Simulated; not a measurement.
**GaH₈NO₃Si: one molecule under many settings**

How do the results and run time of GaH₈NO₃Si respond when the settings are drawn wide?

Method: the settings change from run to run; program: unnamed code, Gaussian basis.

**1. The geometry**

The geometry comes from an earlier relaxation with PBE0-D4 in a triple-zeta def2 set; it is a stationary point, not always the lowest conformer.

SMILES `[OH][Ga-]([OH])([OH])[NH2+][SiH3]`, 14 atoms, charge 0, spin multiplicity 1.

Atoms are counted from 1 here; the program's logs count them from 0.

Bond lengths: O1–Ga2 1.805 Å, O1–H7 0.958 Å, Ga2–O3 1.816 Å, Ga2–O4 1.814 Å, Ga2–N5 2.079 Å, O3–H8 0.958 Å, O4–H9 0.957 Å, N5–Si6 1.797 Å, N5–H10 1.017 Å, N5–H11 1.016 Å, Si6–H12 1.473 Å, Si6–H13 1.474 Å, Si6–H14 1.490 Å. Angles: Ga2–O1–H7 113.0°, O1–Ga2–O3 115.4°, O1–Ga2–O4 120.5°, O1–Ga2–N5 102.9°, O3–Ga2–O4 117.9°, O3–Ga2–N5 94.5°, O4–Ga2–N5 97.4°, Ga2–O3–H8 113.0°, Ga2–O4–H9 115.8°, Ga2–N5–Si6 111.5°, Ga2–N5–H10 105.2°, Ga2–N5–H11 106.7°, Si6–N5–H10 112.9°, Si6–N5–H11 112.7°, H10–N5–H11 107.4°, N5–Si6–H12 108.4°, N5–Si6–H13 108.3°, N5–Si6–H14 106.4° and more.

**2. SVWN5/def2-SVPD**

Options: relativity set to scalar.

Contents of in.yaml:

```yaml
crystal:
  periodic: [false, false, false]
  atoms:
    - {symbol: O, position_ang: [-2.549274, -0.166497, -0.055306]}
    - {symbol: Ga, position_ang: [-0.946996, 0.286871, 0.641948]}
    - {symbol: O, position_ang: [-0.085323, -1.036303, 1.538024]}
    - {symbol: O, position_ang: [-0.603969, 2.002333, 1.122790]}
    - {symbol: N, position_ang: [0.313308, 0.214863, -1.009896]}
    - {symbol: Si, position_ang: [1.634699, -0.980377, -0.779011]}
    - {symbol: H, position_ang: [-3.121651, 0.588207, -0.200442]}
    - {symbol: H, position_ang: [0.280567, -0.745589, 2.374637]}
    - {symbol: H, position_ang: [-1.281072, 2.431638, 1.645932]}
    - {symbol: H, position_ang: [0.655586, 1.165176, -1.125736]}
    - {symbol: H, position_ang: [-0.270919, 0.002843, -1.813692]}
    - {symbol: H, position_ang: [1.034044, -2.320047, -0.660844]}
    - {symbol: H, position_ang: [2.458840, -0.544779, 0.363345]}
    - {symbol: H, position_ang: [2.469158, -0.927441, -2.012850]}
basis:
  gaussian: {orbitals: def2-SVPD}
hamiltonian: {xc: {name: SVWN5}, pseudopotentials: {relativity: scalar}}
```

Launch:

```console
$ dft run in.yaml --threads 4 --pin off --events-out ev --progress --plain --max-ram 11315MiB
```

What it wrote:

```text
Functional definition: SVWN5
  name "SVWN5"
  cite "Dirac, Proc. Camb. Phil. Soc. 26, 376 (1930) doi:10.1017/S0305004100016108"
  cite "Slater, Phys. Rev. 81, 385 (1951) doi:10.1103/PhysRev.81.385"
  cite "Vosko, Wilk & Nusair, Can. J. Phys. 58, 1200 (1980) doi:10.1139/p80-159"
  exchange = slater_x
  correlation = vwn5_c
1885 factors; their error is unknown
mean field evaluation 1: about -68239.4530 eV, gradient 1.2e2 eV
mean field evaluation 2: about -68054.9454 eV, gradient 2.9e2 eV
mean field evaluation 4: about -68263.1029 eV, gradient 3.3e1 eV
mean field evaluation 8: about -68264.9964 eV, gradient 6.8e-1 eV
mean field evaluation 16: about -68264.9324 eV, gradient 8.7e-4 eV
mean field -68264.93235605 eV, -2508.6899924516 hartree, gradient 7.9e-5 eV, S^2 0.000000; 0 other end points of the search recorded, 0 dependent functions left out
reference -68264.93241548 eV, -2508.6899946359 hartree; 42, 42 occupied and 173, 173 virtual orbitals, 1885 factors
Total energy: -68264.93241548 eV, -2508.6899946359 hartree
Relativity: scalar
```

It took 1.6 s on 4 threads of Intel Xeon Platinum 8375C at 2.90GHz, shared host; peak memory 0.35 GiB.

**3. r2SCANh/def2-TZVPD**

Options: finite nuclei.

Edit in.yaml of step 2 so:

```diff
@@ -18,3 +18,4 @@
 basis:
-  gaussian: {orbitals: def2-SVPD}
-hamiltonian: {xc: {name: SVWN5}, pseudopotentials: {relativity: scalar}}
+  gaussian: {orbitals: def2-TZVPD, nuclear_model: gaussian}
+hamiltonian: {xc: {name: r2SCANh}}
+output: {forces: true}
```

Launched as before.

What it wrote:

```text
Functional definition: r2SCANh
  name "r2SCANh"
  cite "Bursch, Neugebauer, Ehlert & Grimme, J. Chem. Phys. 156, 134105 (2022) doi:10.1063/5.0086040"
  cite "Furness, Kaplan, Ning, Perdew & Sun, J. Phys. Chem. Lett. 11, 8208 (2020) doi:10.1021/acs.jpclett.0c02405"
  cite "Furness, Kaplan, Ning, Perdew & Sun, J. Phys. Chem. Lett. 11, 9248 (2020) doi:10.1021/acs.jpclett.0c03077"
  parent r2scan
  parameter a = 0.1
  parameter k0 = 0.174
  parameter k1 = 0.065
  parameter a1 = 4.9479
  exchange = (1 - a)*r2scan_x(k0 = k0, k1 = k1, a1 = a1) + a*exact_x
  correlation = r2scan_c
1821 factors; their error is unknown
mean field evaluation 1: about -67998.6642 eV, gradient 1.1e2 eV
mean field evaluation 2: about -67945.2323 eV, gradient 2.0e2 eV
mean field evaluation 4: about -68018.5004 eV, gradient 1.5e1 eV
mean field evaluation 8: about -68018.8758 eV, gradient 6.9e-2 eV
mean field evaluation 16: about -68018.9256 eV, gradient 4.8e-4 eV
mean field -68018.92559551 eV, -2499.6494107512 hartree, gradient 2.0e-5 eV, S^2 0.000000; 0 other end points of the search recorded, 0 dependent functions left out
the calculation of the forces begins
reference -68018.92561667 eV, -2499.6494115289 hartree; 42, 42 occupied and 284, 284 virtual orbitals, 1821 factors
Total energy: -68018.92561667 eV, -2499.6494115289 hartree
Atom 0 at    -2.549274    -0.166497    -0.055306 Å, force     0.091196     0.000029     0.037537 eV/Å
Atom 1 at    -0.946996     0.286871     0.641948 Å, force     0.036512    -0.008132    -0.031042 eV/Å
Atom 2 at    -0.085323    -1.036303     1.538024 Å, force    -0.073746     0.056258    -0.056688 eV/Å
Atom 3 at    -0.603969     2.002333     1.122790 Å, force    -0.000727    -0.082560    -0.034143 eV/Å
Atom 4 at     0.313308     0.214863    -1.009896 Å, force    -0.024216    -0.035095     0.076394 eV/Å
Atom 5 at     1.634699    -0.980377    -0.779011 Å, force     0.054543    -0.011827    -0.040112 eV/Å
Atom 6 at    -3.121651     0.588207    -0.200442 Å, force    -0.030528     0.011496    -0.005518 eV/Å
Atom 7 at     0.280567    -0.745589     2.374637 Å, force     0.014630    -0.002693     0.036832 eV/Å
Atom 8 at    -1.281072     2.431638     1.645932 Å, force    -0.014832     0.028423     0.019285 eV/Å
Atom 9 at     0.655586     1.165176    -1.125736 Å, force    -0.016793    -0.022263    -0.017996 eV/Å
Atom 10 at    -0.270919     0.002843    -1.813692 Å, force     0.020543     0.028617     0.008227 eV/Å
Atom 11 at     1.034044    -2.320047    -0.660844 Å, force     0.024588     0.063931    -0.001884 eV/Å
Atom 12 at     2.458840    -0.544779     0.363345 Å, force    -0.043758    -0.021264    -0.046240 eV/Å
Atom 13 at     2.469158    -0.927441    -2.012850 Å, force    -0.037412    -0.004921     0.055347 eV/Å
Dipole moment:     0.306764     0.365791    -0.400308 e Å
```

It took 13 s on 4 threads of Intel Xeon Platinum 8375C at 2.90GHz, shared host; peak memory 1.5 GiB.

Largest force 0.109 eV/Å, dipole 2.99 D.

**4. r2SCAN50/cc-pVDZ**

Options: atoms shaken by 0.08 Å, density fitting with def2-universal-jkfit, D3(BJ) with three-body dispersion.

Contents of in.yaml:

```yaml
crystal:
  periodic: [false, false, false]
  atoms:
    - {symbol: O, position_ang: [-2.540654, -0.244718, -0.042735]}
    - {symbol: Ga, position_ang: [-0.996389, 0.305078, 0.719194]}
    - {symbol: O, position_ang: [-0.266469, -1.053561, 1.537372]}
    - {symbol: O, position_ang: [-0.571324, 2.162278, 0.984145]}
    - {symbol: N, position_ang: [0.209871, 0.120521, -1.032609]}
    - {symbol: Si, position_ang: [1.670076, -0.859644, -0.866042]}
    - {symbol: H, position_ang: [-3.239340, 0.518118, -0.213137]}
    - {symbol: H, position_ang: [0.308089, -0.773064, 2.226369]}
    - {symbol: H, position_ang: [-1.264486, 2.385868, 1.630751]}
    - {symbol: H, position_ang: [0.745043, 1.214155, -0.956118]}
    - {symbol: H, position_ang: [-0.204008, -0.127185, -1.877957]}
    - {symbol: H, position_ang: [0.984026, -2.394991, -0.677374]}
    - {symbol: H, position_ang: [2.447348, -0.554472, 0.296943]}
    - {symbol: H, position_ang: [2.388792, -0.897838, -2.020646]}
basis:
  gaussian: {orbitals: cc-pVDZ, fitting: {mean_field: def2-universal-jkfit}}
hamiltonian: {xc: {name: r2SCAN50}, dispersion: d3bjatm}
output: {forces: true}
```

Launched as before.

What it wrote:

```text
Functional definition: r2SCAN50
  name "r2SCAN50"
  cite "Bursch, Neugebauer, Ehlert & Grimme, J. Chem. Phys. 156, 134105 (2022) doi:10.1063/5.0086040"
  cite "Furness, Kaplan, Ning, Perdew & Sun, J. Phys. Chem. Lett. 11, 8208 (2020) doi:10.1021/acs.jpclett.0c02405"
  cite "Furness, Kaplan, Ning, Perdew & Sun, J. Phys. Chem. Lett. 11, 9248 (2020) doi:10.1021/acs.jpclett.0c03077"
  parent r2scan
  parameter a = 0.5
  parameter k0 = 0.174
  parameter k1 = 0.065
  parameter a1 = 4.9479
  exchange = (1 - a)*r2scan_x(k0 = k0, k1 = k1, a1 = a1) + a*exact_x
  correlation = r2scan_c
846 factors; integrals over basis functions are off by at most 3.8e-1 eV
mean field evaluation 1: about -67998.8851 eV, gradient 7.6e1 eV
mean field evaluation 2: about -67995.7028 eV, gradient 8.7e1 eV
mean field evaluation 4: about -68009.2908 eV, gradient 2.7e0 eV
mean field evaluation 8: about -68009.3034 eV, gradient 1.4e-1 eV
mean field evaluation 16: about -68009.3035 eV, gradient 4.0e-5 eV
mean field -68009.30349270 eV, -2499.2958049951 hartree, gradient 4.0e-5 eV, S^2 0.000000; 0 other end points of the search recorded, 0 dependent functions left out
the calculation of the forces begins
reference -68009.30350166 eV, -2499.2958053245 hartree; 42, 42 occupied and 99, 99 virtual orbitals, 846 factors
Total energy: -68009.42408495 eV, -2499.3002366787 hartree
Atom 0 at    -2.540654    -0.244718    -0.042735 Å, force    -2.657596     3.288367    -0.340336 eV/Å
Atom 1 at    -0.996389     0.305078     0.719194 Å, force    -0.436318     1.901201    -1.861068 eV/Å
Atom 2 at    -0.266469    -1.053561     1.537372 Å, force     0.361573    -0.634580     0.600343 eV/Å
Atom 3 at    -0.571324     2.162278     0.984145 Å, force    -1.394776    -2.231622     0.597789 eV/Å
Atom 4 at     0.209871     0.120521    -1.032609 Å, force     3.980347     5.245807     3.215478 eV/Å
Atom 5 at     1.670076    -0.859644    -0.866042 Å, force    -3.300879    -4.473562     2.365964 eV/Å
Atom 6 at    -3.239340     0.518118    -0.213137 Å, force     2.723251    -2.904986     0.631487 eV/Å
Atom 7 at     0.308089    -0.773064     2.226369 Å, force     0.516760    -0.070127     0.677420 eV/Å
Atom 8 at    -1.264486     2.385868     1.630751 Å, force     0.833587     0.323789    -0.545046 eV/Å
Atom 9 at     0.745043     1.214155    -0.956118 Å, force    -2.951626    -3.927755    -1.187186 eV/Å
Atom 10 at    -0.204008    -0.127185    -1.877957 Å, force    -1.178134     0.431241    -1.973074 eV/Å
Atom 11 at     0.984026    -2.394991    -0.677374 Å, force     1.335178     2.199761    -0.339601 eV/Å
Atom 12 at     2.447348    -0.554472     0.296943 Å, force     0.479211     0.565258     0.691036 eV/Å
Atom 13 at     2.388792    -0.897838    -2.020646 Å, force     1.689421     0.287206    -2.533207 eV/Å
Dipole moment:     0.448480     0.514800    -0.303492 e Å
```

Run time: 3.1 s. Hardware: 4 threads of Intel Xeon Platinum 8375C at 2.90GHz, shared host; peak memory 0.36 GiB.

Largest force 7.328 eV/Å, dipole 3.59 D.

**5. BLYP/aug-cc-pVTZ**

Set apart from the defaults: multiplicity 3, finite nuclei, D3(BJ) dispersion.

Contents of in.yaml:

```yaml
crystal:
  periodic: [false, false, false]
  atoms:
    - {symbol: O, position_ang: [-2.549274, -0.166497, -0.055306]}
    - {symbol: Ga, position_ang: [-0.946996, 0.286871, 0.641948]}
    - {symbol: O, position_ang: [-0.085323, -1.036303, 1.538024]}
    - {symbol: O, position_ang: [-0.603969, 2.002333, 1.122790]}
    - {symbol: N, position_ang: [0.313308, 0.214863, -1.009896]}
    - {symbol: Si, position_ang: [1.634699, -0.980377, -0.779011]}
    - {symbol: H, position_ang: [-3.121651, 0.588207, -0.200442]}
    - {symbol: H, position_ang: [0.280567, -0.745589, 2.374637]}
    - {symbol: H, position_ang: [-1.281072, 2.431638, 1.645932]}
    - {symbol: H, position_ang: [0.655586, 1.165176, -1.125736]}
    - {symbol: H, position_ang: [-0.270919, 0.002843, -1.813692]}
    - {symbol: H, position_ang: [1.034044, -2.320047, -0.660844]}
    - {symbol: H, position_ang: [2.458840, -0.544779, 0.363345]}
    - {symbol: H, position_ang: [2.469158, -0.927441, -2.012850]}
basis:
  gaussian: {orbitals: aug-cc-pVTZ, nuclear_model: gaussian}
magnetization: {spin_polarized: true, initial_magnetization: 2}
hamiltonian: {xc: {name: BLYP}, dispersion: d3bj}
output: {forces: true}
```

The command is unchanged.

What it wrote:

```text
Functional definition: BLYP
  name "BLYP"
  cite "Becke, Phys. Rev. A 38, 3098 (1988) doi:10.1103/PhysRevA.38.3098"
  cite "Lee, Yang & Parr, Phys. Rev. B 37, 785 (1988) doi:10.1103/PhysRevB.37.785"
  parameter beta = 0.0042
  parameter a = 0.04918
  parameter b = 0.132
  parameter c = 0.2533
  parameter d = 0.349
  exchange = b88_x(beta = beta)
  correlation = lyp_c(a = a, b = b, c = c, d = d)
2145 factors; their error is unknown
mean field evaluation 1: about -67980.3299 eV, gradient 1.1e2 eV
mean field evaluation 2: about -67151.5202 eV, gradient 3.0e2 eV
mean field evaluation 4: about -67998.4661 eV, gradient 6.3e1 eV
mean field evaluation 8: about -68017.6198 eV, gradient 2.1e1 eV
mean field evaluation 16: about -68020.1955 eV, gradient 4.9e0 eV
mean field evaluation 32: about -68020.3164 eV, gradient 3.4e-6 eV
mean field evaluation 64: about -68020.1616 eV, gradient 3.6e0 eV
mean field evaluation 96: about -68018.2905 eV, gradient 2.7e0 eV
mean field -68020.31639782 eV, -2499.7005217936 hartree, gradient 3.4e-6 eV, S^2 2.003068; 10 other end points of the search recorded, 0 dependent functions left out
the calculation of the forces begins
reference -68020.31684354 eV, -2499.7005381734 hartree; 43, 41 occupied and 434, 436 virtual orbitals, 2145 factors
Total energy: -68020.99430286 eV, -2499.7254343443 hartree
Atom 0 at    -2.549274    -0.166497    -0.055306 Å, force    -0.728119    -1.586240    -0.497017 eV/Å
Atom 1 at    -0.946996     0.286871     0.641948 Å, force     0.270931     0.124051    -0.199074 eV/Å
Atom 2 at    -0.085323    -1.036303     1.538024 Å, force     0.193878    -1.417453    -0.057095 eV/Å
Atom 3 at    -0.603969     2.002333     1.122790 Å, force     1.386120     0.985001    -0.273680 eV/Å
Atom 4 at     0.313308     0.214863    -1.009896 Å, force    -0.235581     0.026752     0.143734 eV/Å
Atom 5 at     1.634699    -0.980377    -0.779011 Å, force     0.619718    -0.499334    -0.016924 eV/Å
Atom 6 at    -3.121651     0.588207    -0.200442 Å, force    -0.858844     1.022066    -0.200455 eV/Å
Atom 7 at     0.280567    -0.745589     2.374637 Å, force     0.442226     0.241755     0.993501 eV/Å
Atom 8 at    -1.281072     2.431638     1.645932 Å, force    -0.993496     0.624827     0.760644 eV/Å
Atom 9 at     0.655586     1.165176    -1.125736 Å, force     0.197517     0.575718    -0.141379 eV/Å
Atom 10 at    -0.270919     0.002843    -1.813692 Å, force    -0.298126    -0.080420    -0.552180 eV/Å
Atom 11 at     1.034044    -2.320047    -0.660844 Å, force    -0.078104    -0.090882     0.034352 eV/Å
Atom 12 at     2.458840    -0.544779     0.363345 Å, force     0.026090     0.046526     0.125064 eV/Å
Atom 13 at     2.469158    -0.927441    -2.012850 Å, force     0.055790     0.027634    -0.119490 eV/Å
Dipole moment:     0.394533     0.038749    -0.249639 e Å
```

Run time: 1.9 min. Hardware: 4 threads of Intel Xeon Platinum 8375C at 2.90GHz, shared host; peak memory 4 GiB.

Largest force 1.815 eV/Å, dipole 2.25 D, ⟨S²⟩ 2.003.

**6. B97/def2-SVPD**

Set apart from the defaults: charge -1, multiplicity 2, high accuracy, the search for lower states set to off.

Edit in.yaml of step 5 so:

```diff
@@ -18,5 +18,7 @@
 basis:
-  gaussian: {orbitals: aug-cc-pVTZ, nuclear_model: gaussian}
-magnetization: {spin_polarized: true, initial_magnetization: 2}
-hamiltonian: {xc: {name: BLYP}, dispersion: d3bj}
-output: {forces: true}
+  gaussian: {orbitals: def2-SVPD}
+total_charge: -1
+magnetization: {spin_polarized: true, initial_magnetization: 1}
+hamiltonian: {xc: {name: B97}}
+accuracy: high
+scf: {lower_state_search: off}
```

Launched as before.

What it wrote:

```text
Functional definition: B97
  name "B97"
  cite "Becke, J. Chem. Phys. 107, 8554 (1997) doi:10.1063/1.475007"
  parameter cx = 0.1943
  parameter cx0 = 0.8094
  parameter cx1 = 0.5073
  parameter cx2 = 0.7481
  parameter css0 = 0.1737
  parameter css1 = 2.3487
  parameter css2 = -2.4868
  parameter cos0 = 0.9454
  parameter cos1 = 0.7471
  parameter cos2 = -4.5961
  exchange = spin_sum(e_x_unif_s*poly(b97_u_x, cx0, cx1, cx2)) + cx*exact_x
  correlation = spin_sum(e_c_pw_same_spin*poly(b97_u_same, css0, css1, css2))
      + integral(e_c_pw_opposite_spin*poly(b97_u_opposite, cos0, cos1, cos2))
these checks for a lower state are left out or cut short: stability, starts, cluster_reference, orbital_swaps, neighbouring_geometries, increment
4302 factors; integrals over basis functions are off by at most 4.5e-9 eV
mean field evaluation 1: about -67988.6136 eV, gradient 5.5e1 eV
mean field evaluation 2: about -67958.0386 eV, gradient 1.0e2 eV
mean field evaluation 4: about -67999.3564 eV, gradient 5.8e0 eV
mean field evaluation 8: about -67999.6143 eV, gradient 4.0e-1 eV
mean field evaluation 16: about -67999.6155 eV, gradient 2.5e-3 eV
mean field evaluation 32: about -67999.6155 eV, gradient 4.5e-7 eV
mean field -67999.61545200 eV, -2498.9397760662 hartree, gradient 7.0e-8 eV, S^2 0.750622; 0 other end points of the search recorded, 0 dependent functions left out
reference -67999.61545814 eV, -2498.9397762917 hartree; 43, 42 occupied and 172, 173 virtual orbitals, 4302 factors
Total energy: -67999.61545814 eV, -2498.9397762917 hartree
Checks for a lower state left out: stability, starts, cluster_reference, orbital_swaps, neighbouring_geometries, increment
```

Run time: 44 s. Hardware: 4 threads of Intel Xeon Platinum 8375C at 2.90GHz, shared host; peak memory 1.7 GiB.

⟨S²⟩ 0.751.

**7. PBE0/def2-TZVPD**

This run has D4 dispersion, high accuracy.

Edit in.yaml of step 6 so:

```diff
@@ -18,7 +18,4 @@
 basis:
-  gaussian: {orbitals: def2-SVPD}
-total_charge: -1
-magnetization: {spin_polarized: true, initial_magnetization: 1}
-hamiltonian: {xc: {name: B97}}
+  gaussian: {orbitals: def2-TZVPD}
+hamiltonian: {xc: {name: PBE0}, dispersion: d4}
 accuracy: high
-scf: {lower_state_search: off}
```

Same command.

What it wrote:

```text
Functional definition: PBE0
  name "PBE0"
  cite "Adamo & Barone, J. Chem. Phys. 110, 6158 (1999) doi:10.1063/1.478522"
  cite "Perdew, Burke & Ernzerhof, Phys. Rev. Lett. 77, 3865 (1996) doi:10.1103/PhysRevLett.77.3865"
  parent pbe
  parameter a = 0.25
  parameter kappa = 0.804
  parameter beta = 0.06672455060314922
  exchange = (1 - a)*pbe_x(kappa = kappa, mu = beta*pi^2/3) + a*exact_x
  correlation = pbe_c(beta = beta)
5411 factors; integrals over basis functions are off by at most 5.9e-9 eV
mean field evaluation 1: about -67987.5626 eV, gradient 1.1e2 eV
mean field evaluation 2: about -67948.7385 eV, gradient 1.8e2 eV
mean field evaluation 4: about -68005.7045 eV, gradient 1.1e1 eV
mean field evaluation 8: about -68006.0610 eV, gradient 7.0e-1 eV
mean field evaluation 16: about -68006.0618 eV, gradient 6.1e-4 eV
mean field -68006.06181579 eV, -2499.1766755660 hartree, gradient 3.7e-8 eV, S^2 0.000000; 0 other end points of the search recorded, 0 dependent functions left out
reference -68006.06182060 eV, -2499.1766757428 hartree; 42, 42 occupied and 284, 284 virtual orbitals, 5411 factors
Total energy: -68006.36120795 eV, -2499.1876780251 hartree
```

It took 26 s on 4 threads of Intel Xeon Platinum 8375C at 2.90GHz, shared host; peak memory 3.8 GiB.

(Part 1 of 2 ends here.)
